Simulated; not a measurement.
**Sc2BC2: lattice vibrations and screening**

Aim: for Sc2BC2, find the equilibrium cell, compute its response, tighten the relaxation for response calculations, compute the phonons at Γ and, if it has a gap, its response to an electric field and read the electric field gradients at the nuclei.

Program: an electronic-structure code. Level of theory: DFT PBEsol, scalar-relativistic, plane waves, PAW. These are calculated values, not measurements.

1 further run of the same task is left out (set aside as unsound or not needed). Runs told in other sessions of the task aren't counted.

## 1. Starting point

Symmetry: I4/mmm, No. 139, tetragonal system. Conventional cell: a = 3.326 Å, b = 3.326 Å, c = 10.674 Å, α = 90.00°, β = 90.00°, γ = 90.00°. Sc (site symmetry 4mm) is surrounded by 5 C at 2.24 to 2.36 Å. B (site symmetry 4/mmm) has 2 C at 1.47 Å in its first shell of neighbours. Around C (site symmetry 4mm) lie 1 B at 1.47 Å and 5 Sc at 2.24 to 2.36 Å.

Coordinates:

```xyz
5
Lattice="-1.6629 1.6629 5.3370 1.6629 -1.6629 5.3370 1.6629 1.6629 -5.3370" Properties=species:S:1:pos:R:3 pbc="T T T"
Sc    0.0000    0.0000    3.7102
Sc    0.0000    0.0000    6.9639
B     0.0000    0.0000    0.0000
C     0.0000    0.0000    1.4747
C     0.0000    0.0000    9.1994
```

Source of the structure: the Crystallography Open Database.

## 2. A first look at the start

input.yaml reads:

```yaml
crystal:
  lattice:
    - [-1.66295, 1.66295, 5.33705]
    - [1.66295, -1.66295, 5.33705]
    - [1.66295, 1.66295, -5.33705]
  atoms:
    - { symbol: Sc, position: [0.34759, 0.34759, 0.0] }
    - { symbol: Sc, position: [0.65241, 0.65241, 0.0] }
    - { symbol: B, position: [0.0, 0.0, 0.0] }
    - { symbol: C, position: [0.13816, 0.13816, 0.0] }
    - { symbol: C, position: [0.86184, 0.86184, 0.0] }
basis:
  ecutwfc: 420
kpoints:
  mp_grid: { grid: [8, 8, 8] }
hamiltonian:
  xc: pbesol
scf:
  occupations: { method: gaussian, width: 0.1 }
output:
  forces: true
  stress: true
  eigenvalues: true
```

Command:

```sh
$ dft run input.yaml --threads 1 --pin off --max-ram 3072MiB --backend cpu --events-out ev --progress --plain --runs-dir out
```

Log (excerpt; [...] marks lines left out):

```text
[...]
SCF converged after 7 iterations
Free energy (F): -4871.850160 eV
[...]
E sigma→0 (E₀):  -4871.844177 eV
Entropy (-TS):   -0.011966 eV (-2.393 meV/atom)
Fermi energy:    11.140104 eV
[...]
--- Forces (eV/Å), atoms counted from 1 ---
  atom   1  Sc     0.00000000     0.00000000    -0.04287579
  atom   2  Sc     0.00000000     0.00000000     0.04287579
  atom   3  B     -0.00000000     0.00000000     0.00000000
  atom   4  C      0.00000000    -0.00000000     0.45088338
  atom   5  C     -0.00000000    -0.00000000    -0.45088338
[...]
--- Stress (GPa, compression-positive) ---
       -3.568202       0.000000      -0.000000
        0.000000      -3.568202       0.000000
       -0.000000       0.000000      -1.211519
  P = ⅓ Tr σ = -2.7826 GPa (-27.826 kbar)
--- Band table (eV; the first three rows and the last of 59) ---
  k-point 0: bands = ["-37.4443", "-37.3620", "-16.4583", "-16.1087", "-16.1087", "-16.0861", "-15.9861", "-15.9861", "-1.7635", "0.0419", "5.3785", "8.0838", "9.1323", "9.1323", "11.0681", "11.1248", "11.1248", "11.5652", "12.1594", "13.8567", "13.8567", "14.0273"]
[...]
```

Wall time 4.5 s (1 thread of Arm Neoverse V2, shared host); peak memory 0.35 GiB.

The probe gives pressure -2.8 GPa, largest force 0.45 eV/Å, gap on this mesh none (metal). By this gap the next run takes a mesh of 16×16×16.

## 3. Relaxing cell and atoms

input.yaml, as its differences from that of step 2:

```diff
@@ -14,3 +14,3 @@
 kpoints:
-  mp_grid: { grid: [8, 8, 8] }
+  mp_grid: { grid: [16, 16, 16] }
 hamiltonian:
@@ -23 +23,10 @@
   eigenvalues: true
+  write_density: true
+  write_potential: true
+  elf: true
+  volumetric_format: npy
+relax:
+  adjacent_minimum: "off"
+  f_tol: 0.005
+  max_steps: 80
+  cell: { stress_tol: 0.05 }
```

Command:

```sh
$ dft run input.yaml --threads 1 --pin off --max-ram 3072MiB --backend cpu --events-out ev --progress --plain --runs-dir out
```

Log:

```text
Warning: RAYON_NUM_THREADS=1 ignored (pool sized by the plan → 1); use --threads N
basis.fft_grid_basis auto: the FFT boxes are laid along the combinations [[1, -1, 0], [0, 1, 0], [1, 0, 1]] of the cell's own vectors, 4.704, 5.832 and 3.326 Å long. The dense box has 32×40×24 points. Along the cell's own vectors, as sized, it would have 40×40×40, 2.08 times as many. Of the 16 symmetry operations that the crystal satisfies within crystal.symmetry.tolerance (time reversal apart; of a slab, those that keep its plane) the dense box along the cell's own vectors carries 16, and the one as laid loses 14 of those. basis.fft_grid_basis: typed keeps the cell's own vectors: state it where this run's energies or levels are differenced outside the engine with another run's, or held beside a run that keeps those vectors. Those combinations have planes normal to reciprocal vector 3, as the cell's own vectors have. Each planar average written beside output.write_density, output.write_potential has a row for each plane of the box: 24. The volumetric files lie along those combinations, not along the cell's own vectors: a cube or XSF file states them, and fields.json those of NumPy files.
Engine: dft, aarch64-unknown-linux-gnu
Pseudopotentials: kind: paw
Pseudopotential: Sc, paw, valence charge 11, recommended cutoff 420 eV (normal), Sc.paw
Pseudopotential: B, paw, valence charge 3, recommended cutoff 420 eV (normal), B.paw
Pseudopotential: C, paw, valence charge 4, recommended cutoff 420 eV (normal), C.paw
Functional definition: PBEsol
  exchange = pbesol_x
  correlation = pbesol_c
Crystal: 5 atoms, lattice volume = 59.036 Å³
Basis set: ecut = 420 eV, 1173 PW (Γ), FFT grids on a1−a2, a2, a1+a3, exchange–correlation on 64×80×48 points (8 copies of the dense FFT grid, shifted against one another)
Bands: 22, of which v1, the nominal top of the filled ones, is band 17 counted from 1 (16 counted from 0)
Symmetry: 16 space group operations
Space group: I4/mmm (ITA 139), of the structure as read, at distance tolerance 3.9e-5 Å
k-points: 349 of 4096
Non-local potential: Sc, projectors of the file, l = 0: 3, l = 1: 2, l = 2: 3, l = 3: 1
Non-local potential: B, projectors of the file, l = 0: 2, l = 1: 2, l = 2: 1
Non-local potential: C, projectors of the file, l = 0: 2, l = 1: 2, l = 2: 1
PAW form: soft (Blöchl's): semilocal exchange-correlation on the pseudo side does not see the compensation charge
PAW frozen core: Sc, regenerated for the run's functional, and the local potential with it (the file was generated under x = pbe(κ = 0.804, μ = 0.2195149727645171), c = pbe(β = 0.06672455060314922))
PAW frozen core: B, regenerated for the run's functional, and the local potential with it (the file was generated under x = pbe(κ = 0.804, μ = 0.2195149727645171), c = pbe(β = 0.06672455060314922))
PAW frozen core: C, regenerated for the run's functional, and the local potential with it (the file was generated under x = pbe(κ = 0.804, μ = 0.2195149727645171), c = pbe(β = 0.06672455060314922))
PAW one-centre angular grid: Sc, 590 points (default); XC on 64 Gauss nodes
PAW one-centre angular grid: B, 110 points (default); XC on 64 Gauss nodes
PAW one-centre angular grid: C, 110 points (default); XC on 64 Gauss nodes
Initial density: superposition of atomic densities (neutral atoms: chi_scale 0, normalization atom), corrected by the library's trained network
Initial wavefunctions: pseudopotential atomic-orbital guess
Functional: x = pbesol(κ = 0.804, μ = 0.12345679012345678), c = pbesol(β = 0.046)
SCF iter   1: F=—  HF=-4871.873533 eV  |F-HF|=—  |Δ(HF+E_count)|=         —  Δρ=9.43e-3  dr2=7.28e-2  ethr=1.77e-3  ⟨swp⟩=4.4  Hψ=30242  notcnv=0
preconditioner: auto → Kerker (q_TF=auto, 2.476 Å⁻¹)  [metal: Δε(μ)=0.004 eV  Ē_g=7.647 eV  σ=0.100 eV  W_gap=0.02  n_scr=12 (ndim 8)  ℏωp=19.9 eV  f_vac=0.000  D(μ)=1.86/eV (n_scr^D=12)]
SCF iter   2: F=—  HF=-4871.856351 eV  |F-HF|=—  |Δ(HF+E_count)|=   1.72e-2  Δρ=3.61e-3  dr2=9.54e-3  ethr=2.21e-4  ⟨swp⟩=1.7  Hψ=12062  notcnv=0  defer=3
SCF iter   3: F=—  HF=-4871.853691 eV  |F-HF|=—  |Δ(HF+E_count)|=   2.66e-3  Δρ=1.22e-3  dr2=1.15e-3  ethr=2.89e-5  ⟨swp⟩=2.9  Hψ=12804  notcnv=0  defer=3
SCF iter   4: F=—  HF=-4871.853422 eV  |F-HF|=—  |Δ(HF+E_count)|=   2.69e-4  Δρ=3.45e-4  dr2=7.81e-5  ethr=3.48e-6  ⟨swp⟩=2.1  Hψ=9897  notcnv=0  defer=3
SCF iter   5: F=—  HF=-4871.853404 eV  |F-HF|=—  |Δ(HF+E_count)|=   1.79e-5  Δρ=7.94e-5  dr2=4.60e-6  ethr=2.37e-7  ⟨swp⟩=2.6  Hψ=10383  notcnv=0  defer=3
SCF iter   6: F=—  HF=-4871.853404 eV  |F-HF|=—  |Δ(HF+E_count)|=   7.93e-9  Δρ=1.76e-5  dr2=3.16e-7  ethr=1.39e-8  ⟨swp⟩=2.1  Hψ=9643  notcnv=0  defer=3
SCF iter   7: F=-4871.853404 eV  HF=-4871.853404 eV  |F-HF|=9.01e-9  |Δ(HF+E_count)|=   3.01e-8  Δρ=4.31e-6  dr2=1.71e-8  ethr=3.03e-10  ⟨swp⟩=11.5  Hψ=47499  notcnv=0
SCF 1 converged in 7 iterations: F = -4871.853404 eV  dr2 = 1.71e-8
relax step   1: F+E_penalty+E_count = -4871.85340362 eV  Δ(F+E_penalty+E_count) = +0.000e0 eV  max|allowed force component| = 4.476e-1 eV/Å  Δτ_max = 0.0000 Å  P = -2.800 GPa  Ω = 59.036 Å³  (7 SCF iters, dr2 threshold 1.00e-7 eV, accepted)
Crystal: 5 atoms, lattice volume = 57.308 Å³
Basis set: ecut = 420 eV, 1165 PW (Γ), FFT grids on a1−a2, a2, a1+a3, exchange–correlation on 64×80×48 points (8 copies of the dense FFT grid, shifted against one another)
Initial density: handed on by an earlier stage of this run
Initial wavefunctions: those handed on with the density
iter 1 solved again at ethr=2.02e-5 eV; its pass at ethr=3.10e-3 eV (dr2=6.67e-3 eV) is discarded
SCF iter   1: F=—  HF=-4871.876200 eV  |F-HF|=—  |Δ(HF+E_count)|=         —  Δρ=3.21e-3  dr2=6.76e-3  ethr=2.02e-5  ⟨swp⟩=1.3  Hψ=46415  notcnv=0
preconditioner: auto → Kerker (q_TF=auto, 2.489 Å⁻¹)  [metal: Δε(μ)=0.004 eV  Ē_g=7.845 eV  σ=0.100 eV  W_gap=0.02  n_scr=12 (ndim 8)  ℏωp=20.2 eV  f_vac=0.000  D(μ)=1.82/eV (n_scr^D=12)]
SCF iter   2: F=—  HF=-4871.874853 eV  |F-HF|=—  |Δ(HF+E_count)|=   1.35e-3  Δρ=1.12e-3  dr2=5.77e-4  ethr=2.02e-5  ⟨swp⟩=2.0  Hψ=10507  notcnv=0
SCF iter   3: F=—  HF=-4871.874810 eV  |F-HF|=—  |Δ(HF+E_count)|=   4.24e-5  Δρ=4.88e-4  dr2=1.04e-4  ethr=1.75e-6  ⟨swp⟩=2.0  Hψ=9120  notcnv=0
SCF iter   4: F=—  HF=-4871.874805 eV  |F-HF|=—  |Δ(HF+E_count)|=   5.62e-6  Δρ=8.88e-5  dr2=5.66e-6  ethr=3.14e-7  ⟨swp⟩=2.5  Hψ=10050  notcnv=0
SCF iter   5: F=-4871.874805 eV  HF=-4871.874805 eV  |F-HF|=1.51e-7  |Δ(HF+E_count)|=   7.68e-8  Δρ=2.09e-5  dr2=3.37e-7  ethr=1.52e-9  ⟨swp⟩=8.7  Hψ=57467  notcnv=0
SCF 2 converged in 5 iterations: F = -4871.874805 eV  dr2 = 3.37e-7
relax step   2: F+E_penalty+E_count = -4871.87480463 eV  Δ(F+E_penalty+E_count) = -2.140e-2 eV  max|allowed force component| = 1.197e-1 eV/Å  Δτ_max = 0.0168 Å  P = +0.981 GPa  Ω = 57.308 Å³  energy of the carried Pulay correction = +2.230e-3 eV  (5 SCF iters, dr2 threshold 5.00e-7 eV, accepted)
Crystal: 5 atoms, lattice volume = 57.626 Å³
iter 1 solved again at ethr=4.53e-6 eV; its pass at ethr=3.10e-3 eV (dr2=1.50e-3 eV) is discarded
SCF iter   1: F=—  HF=-4871.875960 eV  |F-HF|=—  |Δ(HF+E_count)|=         —  Δρ=1.10e-3  dr2=1.45e-3  ethr=4.53e-6  ⟨swp⟩=1.2  Hψ=40122  notcnv=0
preconditioner: auto → Kerker (q_TF=auto, 2.486 Å⁻¹)  [metal: Δε(μ)=0.007 eV  Ē_g=7.795 eV  σ=0.100 eV  W_gap=0.04  n_scr=12 (ndim 8)  ℏωp=20.2 eV  f_vac=0.000  D(μ)=1.82/eV (n_scr^D=12)]
SCF iter   2: F=—  HF=-4871.875693 eV  |F-HF|=—  |Δ(HF+E_count)|=   2.66e-4  Δρ=4.94e-4  dr2=3.28e-4  ethr=4.38e-6  ⟨swp⟩=2.2  Hψ=9307  notcnv=0
SCF iter   3: F=—  HF=-4871.875619 eV  |F-HF|=—  |Δ(HF+E_count)|=   7.48e-5  Δρ=1.41e-4  dr2=2.57e-5  ethr=9.94e-7  ⟨swp⟩=2.0  Hψ=9744  notcnv=0
SCF iter   4: F=—  HF=-4871.875613 eV  |F-HF|=—  |Δ(HF+E_count)|=   5.92e-6  Δρ=4.34e-5  dr2=2.42e-6  ethr=7.78e-8  ⟨swp⟩=2.0  Hψ=9784  notcnv=0
SCF iter   5: F=-4871.875612 eV  HF=-4871.875612 eV  |F-HF|=6.87e-8  |Δ(HF+E_count)|=   6.34e-7  Δρ=1.18e-5  dr2=1.33e-7  ethr=1.52e-9  ⟨swp⟩=10.1  Hψ=52387  notcnv=0
SCF 3 converged in 5 iterations: F = -4871.875612 eV  dr2 = 1.33e-7
relax step   3: F+E_penalty+E_count = -4871.87561203 eV  Δ(F+E_penalty+E_count) = -8.074e-4 eV  max|allowed force component| = 3.128e-2 eV/Å  Δτ_max = 0.0065 Å  P = +0.149 GPa  Ω = 57.626 Å³  energy of the carried Pulay correction = +1.816e-3 eV  (5 SCF iters, dr2 threshold 5.00e-7 eV, accepted)
[... 9 lines left out ...]
relax step   4: F+E_penalty+E_count = -4871.87568016 eV  Δ(F+E_penalty+E_count) = -6.813e-5 eV  max|allowed force component| = 1.131e-2 eV/Å  Δτ_max = 0.0028 Å  P = -0.086 GPa  Ω = 57.668 Å³  energy of the carried Pulay correction = +1.760e-3 eV  (5 SCF iters, dr2 threshold 8.02e-8 eV, accepted)
[... 9 lines left out ...]
relax step   5: F+E_penalty+E_count = -4871.87573209 eV  Δ(F+E_penalty+E_count) = -5.193e-5 eV  max|allowed force component| = 1.107e-3 eV/Å  Δτ_max = 0.0004 Å  P = -0.002 GPa  Ω = 57.640 Å³  energy of the carried Pulay correction = +1.797e-3 eV  (5 SCF iters, dr2 threshold 2.89e-8 eV, accepted)
[... 9 lines left out ...]
relax step   6: F+E_penalty+E_count = -4871.87409174 eV  Δ(F+E_penalty+E_count) = +1.640e-3 eV  max|allowed force component| = 1.056e-3 eV/Å  Δτ_max = 0.0000 Å  P = -0.041 GPa  Ω = 57.640 Å³  stress off target by 5.78e-2 GPa  SCF on the basis re-selected at this cell (its energy is not comparable with the rows above)  (5 SCF iters)
[... 8 lines left out ...]
relax step   7: F+E_penalty+E_count = -4871.87411261 eV  Δ(F+E_penalty+E_count) = -2.087e-5 eV  max|allowed force component| = 1.245e-4 eV/Å  Δτ_max = 0.0001 Å  P = -0.001 GPa  Ω = 57.626 Å³  energy of the carried Pulay correction = +1.886e-5 eV  (4 SCF iters, dr2 threshold 8.36e-9 eV, accepted)
iter 1 solved again at ethr=4.58e-8 eV; its pass at ethr=3.10e-3 eV (dr2=1.51e-5 eV) is discarded
SCF iter   1: F=—  HF=-4871.874102 eV  |F-HF|=—  |Δ(HF+E_count)|=         —  Δρ=1.54e-6  dr2=2.16e-9  ethr=4.58e-8  ⟨swp⟩=3.6  Hψ=50277  notcnv=0
eigensolver tolerance schedule: the retry pair's looser diagonalisation over-reported the residual by 6992.83 of it (diagonalisation noise at 0.12 of the residual, at the tolerance the schedule requests for it); recorded, not acted on — ethr = c·dr2/N_el stays at c = 1.0e-1
SCF iter   2: F=—  HF=-4871.874098 eV  |F-HF|=—  |Δ(HF+E_count)|=   4.03e-6  Δρ=1.10e-6  dr2=1.38e-9  ethr=6.55e-12  ⟨swp⟩=3.0  Hψ=14866  notcnv=0
SCF iter   3: F=—  HF=-4871.874098 eV  |F-HF|=—  |Δ(HF+E_count)|=  1.45e-10  Δρ=5.48e-7  dr2=3.34e-10  ethr=4.17e-12  ⟨swp⟩=2.0  Hψ=9860  notcnv=0
SCF iter   4: F=-4871.874098 eV  HF=-4871.874098 eV  |F-HF|=9.09e-12  |Δ(HF+E_count)|=  8.55e-11  Δρ=4.48e-7  dr2=4.00e-11  ethr=1.00e-12  ⟨swp⟩=4.9  Hψ=37791  notcnv=0
SCF 8 converged in 4 iterations: F = -4871.874098 eV  dr2 = 4.00e-11
relax step   8: F+E_penalty+E_count = -4871.87409794 eV  Δ(F+E_penalty+E_count) = +1.467e-5 eV  max|allowed force component| = 9.213e-5 eV/Å  Δτ_max = 0.0000 Å  P = -0.001 GPa  Ω = 57.626 Å³  stress off target by 1.79e-3 GPa  SCF on the basis re-selected at this cell (its energy is not comparable with the rows above)  (4 SCF iters)
basis re-selected at this cell: Δ(F+E_penalty+E_count) = +1.467e-5 eV, ΔP = -0.000 GPa vs the last step (what re-selecting the basis moved, of the pressure what is left beyond the Pulay correction that the steps carried, after the strain that the cell walked since its last selection, with what the two solves' SCF thresholds leave and, on support functions, any second-order correction that the steps lacked; it is no measure of the basis error at this ecutwfc). This SCF's stress stands 1.79e-3 GPa from its target on what of the cell is left free (relax.cell.stress_tol is 5.00e-2 GPa) and its largest allowed force component is 9.21e-5 eV/Å (relax.f_tol is 5.00e-3 eV/Å): within both
SCF converged after 4 iterations
Free energy (F): -4871.874098 eV
Harris-Foulkes:  -4871.874098 eV  (|F-HF|=9.09e-12)
Internal energy: -4871.865031 eV  (E = F + TS)
E sigma→0 (E₀):  -4871.869564 eV
Entropy (-TS):   -0.009067 eV (-1.813 meV/atom)
Fermi energy:    11.422073 eV
--- Per-component energies (eV) ---
  E_band       = -228.338734
  E_kinetic    = 753.210790
  E_local      = -1690.627834  (includes V_loc(G=0)·N_el)
  E_nonlocal   = 230.473030
  E_hartree    = 571.661340
  E_xc         = -337.639607
  E_vxc        = -418.643346  (∫ρ·V_xc dr)
  E_paw        = -2128.825966  (= ΣΔE_a)
  E_vpaw       = -246.074071  (= ΣTr[D̂ρ^β])
  E_aug_tail   = 0.000032  (compensation charges beyond the density's cutoff)
  E_ewald      = -2270.431777
  E_core_change = 0.314962  (= ΣΔE_core)
  E_smearing   = -0.009067  (= −TS)
  E_closure    = -0.000000  (closes the sum)
  Σ components = -4871.874098   (vs F -4871.874098, Δ=0.00e0)
--- Forces (eV/Å), atoms counted from 1 ---
  atom   1  Sc    -0.00000000     0.00000000    -0.00004747
  atom   2  Sc    -0.00000000     0.00000000     0.00004747
  atom   3  B     -0.00000000     0.00000000     0.00000000
  atom   4  C      0.00000000    -0.00000000     0.00009213
  atom   5  C     -0.00000000    -0.00000000    -0.00009213
  max |Σ_I F_I| component: 8.67e-18 eV/Å
--- Stress (GPa, compression-positive) ---
       -0.000450       0.000000       0.000000
        0.000000      -0.000450       0.000000
        0.000000      -0.000000      -0.001788
  P = ⅓ Tr σ = -0.0009 GPa (-0.009 kbar)
--- Band table (eV; the first three rows and the last of 349) ---
  k-point 0: bands = ["-37.0170", "-36.9283", "-16.0617", "-15.6825", "-15.6825", "-15.6541", "-15.5574", "-15.5574", "-1.5134", "0.3143", "5.6588", "8.4328", "9.5004", "9.5004", "11.3894", "11.4316", "11.4316", "11.8276", "12.4526", "14.3085", "14.3085", "14.4441"]
  k-point 1: bands = ["-37.0139", "-36.9281", "-16.0576", "-15.7172", "-15.6918", "-15.6252", "-15.5712", "-15.5638", "-1.4361", "0.3718", "5.6841", "8.4233", "9.2014", "9.2725", "10.6894", "11.0201", "11.8772", "12.2566", "12.7622", "14.2328", "14.4142", "14.4837"]
  k-point 2: bands = ["-37.0053", "-36.9276", "-16.0460", "-15.7608", "-15.7182", "-15.6094", "-15.5973", "-15.5823", "-1.2220", "0.5240", "5.7656", "8.4044", "8.5370", "8.7875", "10.1141", "10.1880", "11.8649", "13.1788", "13.4530", "14.0298", "14.7305", "14.7485"]
  k-point 348: bands = ["-37.0032", "-36.9423", "-15.9221", "-15.8011", "-15.6968", "-15.6968", "-15.5428", "-15.5428", "-1.0828", "-0.2012", "6.2485", "7.0974", "9.6615", "9.6615", "11.0437", "11.8070", "11.8070", "12.7779", "12.7779", "13.0152", "14.3794", "14.5477"]
--- Relaxed structure (6 steps of the walk, 6 accepted, 2 SCFs on fresh bases) ---
  F+E_penalty+E_count = -4871.87409794 eV   max|allowed force component| = 9.213e-5 eV/Å   (the final SCF, on the basis selected at the relaxed cell)
  cell:  # Å, volume = 57.6257 Å³
    - [-1.6484920513572028, 1.6484920513572028, 5.301298082896259]
    - [1.6484920513572028, -1.6484920513572028, 5.301298082896259]
    - [1.6484920513572028, 1.6484920513572028, -5.301298082896259]
  atoms:
    - { symbol: Sc, position: [0.34853118264649685, 0.34853118264649685, 1.7870285605120978e-34] }
    - { symbol: Sc, position: [0.651468817353503, 0.651468817353503, 1.735557844973335e-34] }
    - { symbol: B, position: [-1.0055743816908678e-19, -1.0055743816908697e-19, -1.4843200683307807e-34] }
    - { symbol: C, position: [0.13983945791293284, 0.13983945791293284, -1.0528088751080278e-34] }
    - { symbol: C, position: [0.8601605420870672, 0.8601605420870672, -1.2356657610733728e-34] }
```

Wall time 3.9 min (1 thread of Arm Neoverse V2, shared host); peak memory 0.65 GiB.

Relaxation path:

```csv
step,E - E(step 1) (eV/cell),largest force component (eV/Å),pressure (GPa),volume (Å³)
1,0.0000,0.4476,-2.80,59.04
2,-0.0214,0.1197,0.98,57.31
3,-0.0222,0.0313,0.15,57.63
4,-0.0223,0.0113,-0.09,57.67
5,-0.0223,0.0011,0.00,57.64
6,-0.0207,0.0011,-0.04,57.64
7,-0.0207,0.0001,0.00,57.63
8,-0.0207,0.0001,0.00,57.63
```

Step 1 is the start. Steps 6, 8 each repeat the geometry before them on a plane-wave basis chosen anew, so the energy can jump there without any move.

Lengths and angles in the start's conventional setting:

|  | before | after | change |
| --- | --- | --- | --- |
| a (Å) | 3.326 | 3.297 | -0.9 % |
| b (Å) | 3.326 | 3.297 | -0.9 % |
| c (Å) | 10.674 | 10.603 | -0.7 % |
| volume (Å³/atom) | 11.81 | 11.53 | -2.4 % |
| shortest distance (Å) | 1.475 | 1.483 | +0.5 % |
| space group (0.01 Å) | I4/mmm | I4/mmm | same |

The run keeps the 16 symmetry operations of the start, so it could not have lowered the symmetry.

The maps below are laid out on this run's own conventional cell (a, b, c = 3.297, 3.297, 10.603 Å).

Density in a lattice plane of the grid's cell (edges 3.30 and 10.60 Å, at 0.000 of the third edge), which holds Sc and B and C.

Ten even steps from '0' (0.08 e/Å³) to '9' (7.38 e/Å³):
```
11000001
21000001
21000001
10000000
00000000
53000003
97100017
52000002
00000000
00000000
00000000
52000002
97100017
53000003
00000000
10000000
21000001
21000001
11000001
00000000
```
Columns run along the first of these edges and rows up along the second, over one cell in 8 and 20 even steps from the bottom left corner. Atoms in the plane (fractional): Sc at (0.00, 0.35), Sc at (0.00, 0.65), B at (0.00, 0.00), C at (0.00, 0.14), C at (0.00, 0.86).

ELF in the same plane.

Ten even steps from '0' (0.01) to '9' (0.84):
```
99731379
68841488
06951596
99942499
22222222
88102018
07501057
88101018
21011101
11111111
21011101
88101018
07501057
88102018
22222222
99942499
06951596
68841488
99731379
01631361
```
Columns run along the first of these edges and rows up along the second, over one cell in 8 and 20 even steps from the bottom left corner. Atoms in the plane (fractional): Sc at (0.00, 0.35), Sc at (0.00, 0.65), B at (0.00, 0.00), C at (0.00, 0.14), C at (0.00, 0.86).

Both are smooth fields of the valence electrons: close to the nuclei they are not physical.

Outside the cores ELF peaks at 0.87 on the C–B line, 0.7 Å from C; 0.84 beside C, off the lines to its neighbours, 0.8 Å from C.

[end of part 1 of 3]
